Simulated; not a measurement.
# MgSe: the cost of one run

Program: an electronic-structure code. Level of theory: DFT PBE, scalar-relativistic, plane waves, PAW. These are calculated values, not measurements.

3 further runs of the same task are left out: 3 set aside as unsound or not needed.

## (1) The structure to begin with

The structure is cubic, space group F-43m (No. 216). Conventional cell: a = 5.728 Å, b = 5.728 Å, c = 5.728 Å, α = 90.00°, β = 90.00°, γ = 90.00°. Around Al (site symmetry -43m) lie 4 As at 2.48 Å. As (site symmetry -43m) is surrounded by 4 Al at 2.48 Å.

As a file:

```xyz
2
Lattice="0.0000 2.8640 2.8640 2.8640 0.0000 2.8640 2.8640 2.8640 0.0000" Properties=species:S:1:pos:R:3 pbc="T T T"
Al    0.0000    0.0000    0.0000
As    4.2959    4.2959    4.2959
```

It goes back to an entry of the Materials Project.

This cell was relaxed beforehand with the same method: volume 23.49 Å³/atom, gap on the mesh 1.50 eV.

## (2) Al → Ga: GaAs

GaAs comes from an earlier run at this level (2 atoms, E(σ→0) -8639.8596 eV, gap 0.17 eV over the zone).

## (3) As → N: AlN

AlN comes from an earlier run at this level (2 atoms, E(σ→0) -924.2111 eV, gap 3.31 eV over the zone).

## (4) Swap Al → Mg, As → Se

The start of MgSe: fractional positions of relaxed AlAs, cell scaled by 1.058, a guess from tabulated radii.

## (5) Probe: one point at the start (MgSe)

Input file input.yaml:

```yaml
crystal:
  lattice:
    - [0.0, 3.0287001454, 3.0287001454]
    - [3.0287001454, 0.0, 3.0287001454]
    - [3.0287001454, 3.0287001454, 0.0]
  atoms:
    - { symbol: Mg, position: [0.0, 0.0, 0.0] }
    - { symbol: Se, position: [0.75, 0.75, 0.75] }
basis:
  ecutwfc: 420
kpoints:
  mp_grid: { grid: [6, 6, 6] }
hamiltonian:
  xc: pbe
scf:
  occupations: { method: gaussian, width: 0.1 }
output:
  forces: true
  stress: true
  eigenvalues: true
```

Launch:

```console
$ dft run input.yaml --threads 1 --pin off --max-ram 2560MiB --backend cpu --events-out ev --progress --plain --runs-dir out
```

Q: Estimate wall time and peak memory on 1 thread of Arm Neoverse V1, shared host.

About 1.5 s, with a peak of 0.29 GiB.
